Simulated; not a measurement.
# H₂ on a Cu(111) slab cut from the Fm-3m phase: bond length against height over the surface

Aim: map the energy of H₂ on a Cu(111) slab cut from the Fm-3m phase (12 atoms of substrate and one adsorbate in a 2 × 2 cell) over two coordinates, and find its wells, ridges and stiffness.

Computed with an electronic-structure code (DFT PBE, scalar-relativistic, plane waves, PAW, unless a step's input says otherwise).

13 further runs of the same task are left out: 13 set aside as unsound or not needed.

### Step 1. The structure to begin with

The structure is cubic, space group Fm-3m (No. 225). The conventional cell has a = 3.630 Å, b = 3.630 Å, c = 3.630 Å, α = 90.00°, β = 90.00°, γ = 90.00°. Around Cu (site symmetry m-3m) lie 12 Cu at 2.57 Å.

Structure file:

```
Cu
1.0
     0.00000    1.81487    1.81487
     1.81487    0.00000    1.81487
     1.81487    1.81487    0.00000
Cu
1
Direct
  0.00000 0.00000 0.00000
```

This cell was relaxed beforehand with the same method: volume 11.96 Å³/atom, gap on the mesh none (metal).

### Step 2. Plan of the scan

Atoms count from 1 in the order of the input.

H2 lies flat over one site of a rigid substrate while its bond length and height are varied.

First coordinate, distance H13-H14: 8 values from 0.650 to 2.650 Å. Second coordinate, height of the H2 axis above the plane of Cu9: 9 values from 0.45 to 3.60 Å.

Nothing else is relaxed. Points are written as (first, second).

Of the runs on the grid, 8 are shown in the steps below; the others differ only in the two coordinates.

### Step 3. Grid point (0.919 Å, 2.60 Å)

The cell repeats along c, and a dipole correction in the vacuum removes the field between the copies.

Contents of input.yaml:

```yaml
crystal:
  lattice:
    - [5.1332392708, 0.0, 0.0]
    - [-2.5666196354, 4.4455156122, 0.0]
    - [0.0, 0.0, 22.123628185]
  atoms:
    - { symbol: Cu, position: [0.3333333333, 0.1666666667, 0.1808021707] }
    - { symbol: Cu, position: [0.3333333333, 0.6666666667, 0.1808021707] }
    - { symbol: Cu, position: [0.8333333333, 0.1666666667, 0.1808021707] }
    - { symbol: Cu, position: [0.8333333333, 0.6666666667, 0.1808021707] }
    - { symbol: Cu, position: [0.1666666667, 0.3333333333, 0.2739941019] }
    - { symbol: Cu, position: [0.1666666667, 0.8333333333, 0.2739941019] }
    - { symbol: Cu, position: [0.6666666667, 0.3333333333, 0.2739941019] }
    - { symbol: Cu, position: [0.6666666667, 0.8333333333, 0.2739941019] }
    - { symbol: Cu, position: [0.0, 0.0, 0.3671924025] }
    - { symbol: Cu, position: [0.0, 0.5, 0.3671924025] }
    - { symbol: Cu, position: [0.5, 0.0, 0.3671924025] }
    - { symbol: Cu, position: [0.5, 0.5, 0.3671924025] }
    - { symbol: H, position: [0.2438187061, 0.1666666667, 0.4847138135] }
    - { symbol: H, position: [0.4228479606, 0.1666666667, 0.4847138135] }
basis:
  ecutwfc: 420
kpoints:
  mp_grid: { grid: [6, 6, 1] }
hamiltonian:
  xc: pbe
scf:
  occupations: { method: gaussian, width: 0.1 }
output:
  forces: true
  eigenvalues: true
  write_density: true
  write_potential: true
  elf: true
  volumetric_format: npy
efield:
  axis: 3
  dipole_correction: true
  ramp_width: 0.04
```

Started as:

```sh
> dft run input.yaml --threads 4 --pin off --max-ram 12288MiB --backend cpu --events-out ev --progress --plain --runs-dir out
```

What it wrote:

```text
Warning: RAYON_NUM_THREADS=4 ignored (pool sized by the plan → 4); use --threads N
Engine: dft, x86_64-unknown-linux-gnu
Pseudopotentials: kind: paw
Pseudopotential: Cu, paw, valence charge 19, recommended cutoff 420 eV (normal), Cu.paw
Pseudopotential: H, paw, valence charge 1, recommended cutoff 420 eV (normal), H.paw
Functional definition: PBE
  parameter kappa = 0.804
  parameter beta = 0.06672455060314922
  exchange = pbe_x(kappa = kappa, mu = beta*pi^2/3)
  correlation = pbe_c(beta = beta)
Crystal: 14 atoms, lattice volume = 504.859 Å³
Basis set: ecut = 420 eV, 9907 PW (Γ), exchange–correlation on 72×72×300 points (8 copies of the dense FFT grid, shifted against one another)
Bands: 138, of which v1, the nominal top of the filled ones, is band 115 counted from 1 (114 counted from 0)
Symmetry: 2 space group operations
Space group: Cm (ITA 8), of the structure as read, at distance tolerance 8.0e-5 Å
k-points: 13 of 36 (time reversal used)
Non-local potential: Cu, projectors of the file, l = 0: 3, l = 1: 2, l = 2: 3, l = 3: 1
Non-local potential: H, projectors of the file, l = 0: 2, l = 1: 1
PAW form: soft (Blöchl's): semilocal exchange-correlation on the pseudo side does not see the compensation charge
PAW one-centre angular grid: Cu, 590 points (default); XC on 64 Gauss nodes
PAW one-centre angular grid: H, 110 points (default); XC on 64 Gauss nodes
Initial density: superposition of atomic densities (neutral atoms: chi_scale 0, normalization atom), corrected by the library's trained network
Initial wavefunctions: pseudopotential atomic-orbital guess
Functional: x = pbe(κ = 0.804, μ = 0.2195149727645171), c = pbe(β = 0.06672455060314922)
SCF iter   1: F=—  HF=-79529.492490 eV  |F-HF|=—  |Δ(HF+E_count)|=         —  Δρ=1.99e-3  dr2=4.13e-2  ethr=1.77e-3  p=-0.002 e·Å  D=-8.38e-4 V/Å  ΔV_dip=0.02 eV  dr2_dipole=1.27e-2  V_vac-E_F(+/−)=4.85/4.83 eV  ⟨swp⟩=7.8  Hψ=7647  notcnv=0  defer=98
efield: sawtooth ramp at fractional position 0.8128 (placed from the atoms, in the widest stretch of the axis that holds none; the zero of the levels goes with the place), width 0.0400; the density the first Hamiltonian is built on has a dipole p = -0.002 e·Å; the dipole correction subtracts the counter field D = -8.38e-4 V/Å, which shifts the + side's vacuum level by +0.02 eV against the − side's; the planar-averaged density in the ramp window peaks in size at 4.7e-5 e/Å³
preconditioner: auto → LDOS  [metal: Δε(μ)=0.001 eV  Ē_g=7.708 eV  σ=0.100 eV  W_gap=0.01  n_scr=94 (ndim 8)  ℏωp=19.1 eV  f_vac=0.642  D(μ)=13.40/eV (n_scr^D=80)  β→1.0]
SCF iter   2: F=—  HF=-79529.509379 eV  |F-HF|=—  |Δ(HF+E_count)|=   1.69e-2  Δρ=3.58e-3  dr2=4.05e-2  ethr=1.80e-5  p=0.035 e·Å  D=1.24e-2 V/Å  ΔV_dip=-0.27 eV  dr2_dipole=3.84e-5  V_vac-E_F(+/−)=4.50/4.77 eV  ⟨swp⟩=2.8  Hψ=3975  notcnv=0  defer=191
SCF iter   3: F=—  HF=-79529.508054 eV  |F-HF|=—  |Δ(HF+E_count)|=   1.33e-3  Δρ=2.90e-3  dr2=2.36e-2  ethr=1.76e-5  p=0.033 e·Å  D=1.20e-2 V/Å  ΔV_dip=-0.26 eV  dr2_dipole=6.41e-4  V_vac-E_F(+/−)=4.50/4.77 eV  ⟨swp⟩=2.0  Hψ=3159  notcnv=0  defer=191
SCF iter   4: F=—  HF=-79529.503031 eV  |F-HF|=—  |Δ(HF+E_count)|=   5.02e-3  Δρ=7.55e-4  dr2=2.79e-3  ethr=1.03e-5  p=0.038 e·Å  D=1.36e-2 V/Å  ΔV_dip=-0.30 eV  dr2_dipole=3.34e-4  V_vac-E_F(+/−)=4.45/4.75 eV  ⟨swp⟩=2.0  Hψ=2380  notcnv=0  defer=191
SCF iter   5: F=—  HF=-79529.502747 eV  |F-HF|=—  |Δ(HF+E_count)|=   2.83e-4  Δρ=5.53e-4  dr2=1.16e-3  ethr=1.21e-6  p=0.042 e·Å  D=1.49e-2 V/Å  ΔV_dip=-0.33 eV  dr2_dipole=4.59e-5  V_vac-E_F(+/−)=4.42/4.75 eV  ⟨swp⟩=2.0  Hψ=2597  notcnv=0  defer=191
SCF iter   6: F=—  HF=-79529.502666 eV  |F-HF|=—  |Δ(HF+E_count)|=   8.14e-5  Δρ=1.72e-4  dr2=2.49e-4  ethr=5.04e-7  p=0.043 e·Å  D=1.53e-2 V/Å  ΔV_dip=-0.34 eV  dr2_dipole=1.03e-5  V_vac-E_F(+/−)=4.41/4.75 eV  ⟨swp⟩=2.1  Hψ=2259  notcnv=0  defer=191
SCF iter   7: F=—  HF=-79529.502704 eV  |F-HF|=—  |Δ(HF+E_count)|=   3.82e-5  Δρ=1.77e-4  dr2=1.78e-4  ethr=1.08e-7  p=0.043 e·Å  D=1.53e-2 V/Å  ΔV_dip=-0.34 eV  dr2_dipole=7.58e-6  V_vac-E_F(+/−)=4.41/4.75 eV  ⟨swp⟩=1.9  Hψ=2157  notcnv=0  defer=191
SCF iter   8: F=—  HF=-79529.502710 eV  |F-HF|=—  |Δ(HF+E_count)|=   5.97e-6  Δρ=7.71e-5  dr2=3.67e-5  ethr=7.75e-8  p=0.043 e·Å  D=1.55e-2 V/Å  ΔV_dip=-0.34 eV  dr2_dipole=6.87e-7  V_vac-E_F(+/−)=4.41/4.75 eV  ⟨swp⟩=1.6  Hψ=1826  notcnv=0  defer=191
SCF iter   9: F=—  HF=-79529.502486 eV  |F-HF|=—  |Δ(HF+E_count)|=   2.24e-4  Δρ=3.04e-5  dr2=6.70e-6  ethr=1.59e-8  p=0.043 e·Å  D=1.55e-2 V/Å  ΔV_dip=-0.34 eV  dr2_dipole=1.04e-7  V_vac-E_F(+/−)=4.41/4.75 eV  ⟨swp⟩=2.0  Hψ=2267  notcnv=0  defer=189
SCF iter  10: F=—  HF=-79529.502489 eV  |F-HF|=—  |Δ(HF+E_count)|=   3.19e-6  Δρ=1.01e-5  dr2=7.47e-7  ethr=2.91e-9  p=0.043 e·Å  D=1.54e-2 V/Å  ΔV_dip=-0.34 eV  dr2_dipole=7.56e-8  V_vac-E_F(+/−)=4.41/4.75 eV  ⟨swp⟩=2.0  Hψ=2461  notcnv=0  defer=189
SCF iter  11: F=—  HF=-79529.502490 eV  |F-HF|=—  |Δ(HF+E_count)|=   4.88e-7  Δρ=7.31e-6  dr2=2.80e-7  ethr=3.25e-10  p=0.043 e·Å  D=1.54e-2 V/Å  ΔV_dip=-0.34 eV  dr2_dipole=1.36e-8  V_vac-E_F(+/−)=4.41/4.75 eV  ⟨swp⟩=2.0  Hψ=2458  notcnv=0  defer=189
SCF iter  12: F=-79529.502490 eV  HF=-79529.502490 eV  |F-HF|=1.15e-7  |Δ(HF+E_count)|=   1.68e-7  Δρ=2.26e-6  dr2=5.92e-8  ethr=4.35e-11  p=0.043 e·Å  D=1.54e-2 V/Å  ΔV_dip=-0.34 eV  dr2_dipole=8.47e-9  V_vac-E_F(+/−)=4.41/4.75 eV  ⟨swp⟩=20.3  Hψ=16314  notcnv=0
SCF 1 converged in 12 iterations: F = -79529.502490 eV  dr2 = 5.92e-8
WARN: The output density's exchange-correlation potential varies sharply where the density is thin. Do not read a vacuum level from v_tot or v_xc, or from such a field of the output density. On a cell that repeats whose density bears no net charge and no dipole along the vacuum's axis use v_es (v_loc + v_h of the components); under efield.dipole_correction with no amplitude use v_es + v_field, which holds any external_charges[].barrier, or the levels of the report's work_function block, which leave it out; under a non-zero efield.amplitude the vacuum is tilted and has no level; on a cell that repeats and bears such a dipole with no correction it is tilted too, and efield.dipole_correction with no amplitude gives each side of its ramp a level where efield: is served; in a cell that repeats whose density bears a net charge (total_charge, or a fill off its count) it is curved and has none; of a slab under crystal.periodic whose density bears no net charge use v_es, which has a level on each side, short of where the two are joined; of another it falls or rises all the way out and has none; of a slab beside external_charges read slab_vacuum_level instead, which it has where they leave it neutral. The grid or the basis barely resolves most such structure, and the values can differ between equally converged runs; as a rule a tighter scf.convergence.dr2_threshold does not remove it. Where the density itself ripples (under the LDA too) a higher basis.ecutwfc lessens it. The files hold the spikes' plane waves up to the density's cutoff. Files: v_tot_of_output_density and the like, and their columns of v_z.tsv (output.write_potential); v_xc_of_output_density and the like, and their columns of v_comp_z.tsv (output.write_potential_components). Measured: with its Gaussian average of σ = 0.25 Å subtracted twice, the exchange-correlation potential is over 0.1 eV at 412 of the grid points where the equally averaged density (valence and model cores) is under 1e-3 e/Å³, and 0.518 eV at the most among them, at an averaged density of 9.8e-4 e/Å³. The input density's (outcome.potential() and, of a run that writes arrays, v_tot and v_xc) is over 0.1 eV, so measured, at 1089 points of its own thin density, 0.518 eV at the most. See output.write_potential in the manual, Limitations
SCF converged after 12 iterations
Free energy (F): -79529.502490 eV
Harris-Foulkes:  -79529.502490 eV  (|F-HF|=1.15e-7)
Internal energy: -79529.432473 eV  (E = F + TS)
E sigma→0 (E₀):  -79529.467482 eV
Entropy (-TS):   -0.070017 eV (-5.001 meV/atom)
Fermi energy:    1.549237 eV
Dipole field:    D = 0.015469 V/Å  (p = 0.043158 e·Å, saw-weighted, corrected)
Work function:   Φ+ = 4.4105 eV   Φ− = 4.7527 eV
Levels:          The Fermi level and band energies are counted from a zero that moves with the ramp; work functions are not
--- Per-component energies (eV) ---
  E_band       = -7734.199702
  E_kinetic    = 3618.367361
  E_local      = -457261.461650  (includes V_loc(G=0)·N_el)
  E_nonlocal   = 4698.327406
  E_hartree    = 224028.220361
  E_xc         = -1082.086032
  E_vxc        = -1395.421318  (∫ρ·V_xc dr)
  E_paw        = -19972.458281  (= ΣΔE_a)
  E_vpaw       = -5454.894308  (= ΣTr[D̂ρ^β])
  E_aug_tail   = 0.001062  (compensation charges beyond the density's cutoff)
  E_efield     = 0.000334  (sawtooth field / dipole correction)
  E_vefield    = 4.481697  (∫n·V_field dr)
  E_ewald      = 166441.656966
  E_smearing   = -0.070017  (= −TS)
  E_closure    = -0.000000  (closes the sum)
  Σ components = -79529.502490   (vs F -79529.502490, Δ=0.00e0)
--- Forces (eV/Å), atoms counted from 1 ---
  atom   1  Cu     0.00000000    -0.00121528    -0.01844443
  atom   2  Cu    -0.00028716     0.00072768     0.00715038
  atom   3  Cu     0.00000000    -0.00139051     0.01288162
  atom   4  Cu     0.00028716     0.00072768     0.00715038
  atom   5  Cu     0.01814357    -0.00647681    -0.00194396
  atom   6  Cu     0.00000000     0.01760976    -0.00322703
  atom   7  Cu    -0.01814357    -0.00647681    -0.00194396
  atom   8  Cu     0.00000000    -0.00300911    -0.00453884
  atom   9  Cu    -0.03556273    -0.01438082    -0.04575708
  atom  10  Cu     0.00000000    -0.00996593    -0.03208130
  atom  11  Cu     0.03556273    -0.01438082    -0.04575708
  atom  12  Cu     0.00000000     0.03056762    -0.03982451
  atom  13  H      3.36217758     0.00383180     0.08315656
  atom  14  H     -3.36217758     0.00383180     0.08315656
  max |Σ_I F_I| component: 2.27e-5 eV/Å
--- Band table (eV; the first three rows and the last of 13) ---
  k-point 0: bands = ["-110.9892", "-110.9820", "-110.9795", "-110.9679", "-110.7342", "-110.7280", "-110.7260", "-110.7077", "-110.6945", "-110.6869", "-110.6860", "-110.6838", "-68.4011", "-68.4000", "-68.3982", "-68.3681", "-68.3586", "-68.3557", "-68.3444", "-68.3419", "-68.3388", "-68.3368", "-68.3192", "-68.3188", "-68.1555", "-68.1529", "-68.1524", "-68.1204", "-68.1187", "-68.1185", "-68.1023", "-68.0938", "-68.0926", "-68.0857", "-68.0807", "-68.0773", "-68.0740", "-68.0740", "-68.0626", "-68.0622", "-68.0617", "-68.0538", "-68.0429", "-68.0421", "-68.0390", "-68.0329", "-68.0318", "-68.0275", "-7.0835", "-5.1414", "-4.1169", "-3.4814", "-3.1491", "-3.1488", "-3.1472", "-2.9244", "-2.9239", "-2.9223", "-2.5319", "-2.5313", "-2.5294", "-2.4533", "-2.4531", "-2.4522", "-1.8191", "-1.8189", "-1.8161", "-1.4206", "-1.4206", "-1.4172", "-1.3647", "-1.3647", "-1.3547", "-1.2685", "-1.1813", "-1.1757", "-1.1749", "-1.1503", "-1.1502", "-1.0015", "-1.0015", "-0.9526", "-0.9501", "-0.9372", "-0.5043", "-0.5043", "-0.4836", "-0.4831", "-0.4756", "-0.4687", "-0.4625", "-0.4622", "-0.2193", "-0.2192", "-0.0605", "-0.0565", "-0.0557", "-0.0123", "-0.0080", "0.0018", "0.0233", "0.0235", "0.0247", "0.0296", "0.0304", "0.2273", "0.2429", "0.2490", "0.2493", "0.2814", "0.2823", "0.2827", "1.5748", "1.5777", "1.5822", "1.7505", "2.6955", "2.7000", "2.7110", "3.1224", "3.1257", "3.1319", "5.5545", "5.6838", "5.9777", "5.9956", "6.0704", "6.2542", "6.5971", "7.0093", "7.1973", "7.4558", "7.8291", "7.8499", "7.9653", "8.1040", "8.6654", "10.0031"]
[... 3 lines left out ...]
```

Run time: 18 s. Hardware: 4 threads of INTEL XEON PLATINUM 8581C at 2.30GHz (Emerald Rapids), shared host; peak memory 1.9 GiB.

Read from this run: work function 4.41 eV (top face), 4.75 eV (bottom face); dipole along +c 0.043 e·Å per cell.

Axes a, b and c in the maps are those of this run's conventional cell (a, b, c = 8.891, 5.133, 22.124 Å).

Density in a lattice plane of the grid's cell (edges 5.13 and 22.12 Å, at 0.417 of the third edge), which holds Cu and H.

Ten even steps from ' ' (0.00 e/Å³) to '@' (4.50 e/Å³):
```
            
            
  ::::  ::::
  @@@@  @@@@
..    ..    
..    ..    
::    ::    
            
            
  ....      
            
            
            
            
            
            
            
            
            
            
```
Columns run along the first of these edges and rows up along the second, over one cell in 6 and 20 even steps from the bottom left corner. Atoms in the plane (fractional): Cu at (0.25, 0.82), Cu at (0.75, 0.82), H at (0.34, 0.52), H at (0.16, 0.52).

ELF in the same plane.

Ten even steps from '0' (0.00) to '9' (1.00):
```
000000
100100
211211
222222
122122
122122
122122
122122
066000
999900
799700
011000
000000
000000
000000
000000
000000
000000
000000
000000
```
Columns run along the first of these edges and rows up along the second, over one cell in 6 and 20 even steps from the bottom left corner. Atoms in the plane (fractional): Cu at (0.25, 0.82), Cu at (0.75, 0.82), H at (0.34, 0.52), H at (0.16, 0.52).

Both are smooth fields of the valence electrons: close to the nuclei they are not physical.

Outside the cores ELF peaks at 1.00 beside H, off the lines to its neighbours, 1.1 Å from H; 1.00 at H.

### Step 4. Grid point (0.919 Å, 3.60 Å)

Edit input.yaml of step 3 so:

```diff
@@ -18,4 +18,4 @@
     - { symbol: Cu, position: [0.5, 0.5, 0.3671924025] }
-    - { symbol: H, position: [0.2438187061, 0.1666666667, 0.4847138135] }
-    - { symbol: H, position: [0.4228479606, 0.1666666667, 0.4847138135] }
+    - { symbol: H, position: [0.2438187061, 0.1666666667, 0.5299143561] }
+    - { symbol: H, position: [0.4228479606, 0.1666666667, 0.5299143561] }
 basis:
@@ -31,6 +31,2 @@
   eigenvalues: true
-  write_density: true
-  write_potential: true
-  elf: true
-  volumetric_format: npy
 efield:
```

Started as:

```sh
> dft run input.yaml --threads 4 --pin off --max-ram 12288MiB --backend cpu --events-out ev --progress --plain --runs-dir out
```

What it wrote (excerpt; [...] marks lines left out):

```text
[...]
SCF converged after 13 iterations
Free energy (F): -79529.573666 eV
[...]
E sigma→0 (E₀):  -79529.536459 eV
Entropy (-TS):   -0.074414 eV (-5.315 meV/atom)
Fermi energy:    1.450555 eV
Dipole field:    D = 0.002701 V/Å  (p = 0.007537 e·Å, saw-weighted, corrected)
Work function:   Φ+ = 4.6747 eV   Φ− = 4.7345 eV
[...]
  atom   2  Cu     0.00009391     0.00012298    -0.00505966
  atom   3  Cu     0.00000000    -0.00025633    -0.00385265
  atom   4  Cu    -0.00009391     0.00012298    -0.00505966
  atom   5  Cu     0.00209261    -0.00051806     0.00017854
  atom   6  Cu     0.00000000     0.00180723     0.00006145
  atom   7  Cu    -0.00209261    -0.00051806     0.00017854
  atom   8  Cu     0.00000000    -0.00059941    -0.00083573
[...]
--- Band table (eV; the first three rows and the last of 13) ---
[...]
```

It took 14 s on 4 threads of INTEL XEON PLATINUM 8581C at 2.30GHz (Emerald Rapids), shared host; peak memory 1.8 GiB.

This gives work function 4.67 eV (top face), 4.73 eV (bottom face); dipole along +c 0.008 e·Å per cell.

### Step 5. Point (2.235 Å, 1.73 Å)

Edit input.yaml of step 4 so:

```diff
@@ -18,4 +18,4 @@
     - { symbol: Cu, position: [0.5, 0.5, 0.3671924025] }
-    - { symbol: H, position: [0.2438187061, 0.1666666667, 0.5299143561] }
-    - { symbol: H, position: [0.4228479606, 0.1666666667, 0.5299143561] }
+    - { symbol: H, position: [0.1156345391, 0.1666666667, 0.4453893413] }
+    - { symbol: H, position: [0.5510321276, 0.1666666667, 0.4453893413] }
 basis:
```

Started as:

```sh
> dft run input.yaml --threads 4 --pin off --max-ram 12288MiB --backend cpu --events-out ev --progress --plain --runs-dir out
```

What it wrote (excerpt; [...] marks lines left out):

```text
[...]
SCF converged after 12 iterations
Free energy (F): -79528.326601 eV
[...]
E sigma→0 (E₀):  -79528.306367 eV
Entropy (-TS):   -0.040469 eV (-2.891 meV/atom)
Fermi energy:    1.091187 eV
Dipole field:    D = -0.031827 V/Å  (p = -0.088797 e·Å, saw-weighted, corrected)
Work function:   Φ+ = 5.5132 eV   Φ− = 4.8091 eV
[...]
  atom   2  Cu    -0.00373642    -0.03884086    -0.10159176
  atom   3  Cu     0.00000000     0.03158161    -0.01629804
  atom   4  Cu     0.00373642    -0.03884086    -0.10159176
  atom   5  Cu     0.00491738     0.02216010    -0.08198568
  atom   6  Cu     0.00000000    -0.02072325     0.12642352
  atom   7  Cu    -0.00491738     0.02216010    -0.08198568
  atom   8  Cu     0.00000000    -0.02850167     0.17668625
[...]
--- Band table (eV; the first three rows and the last of 13) ---
[...]
```

It took 13 s on 4 threads of INTEL XEON PLATINUM 8581C at 2.30GHz (Emerald Rapids), shared host; peak memory 1.8 GiB.

From the log: work function 5.51 eV (top face), 4.81 eV (bottom face); dipole along +c -0.089 e·Å per cell.

(Continued in part 2 of 4.)
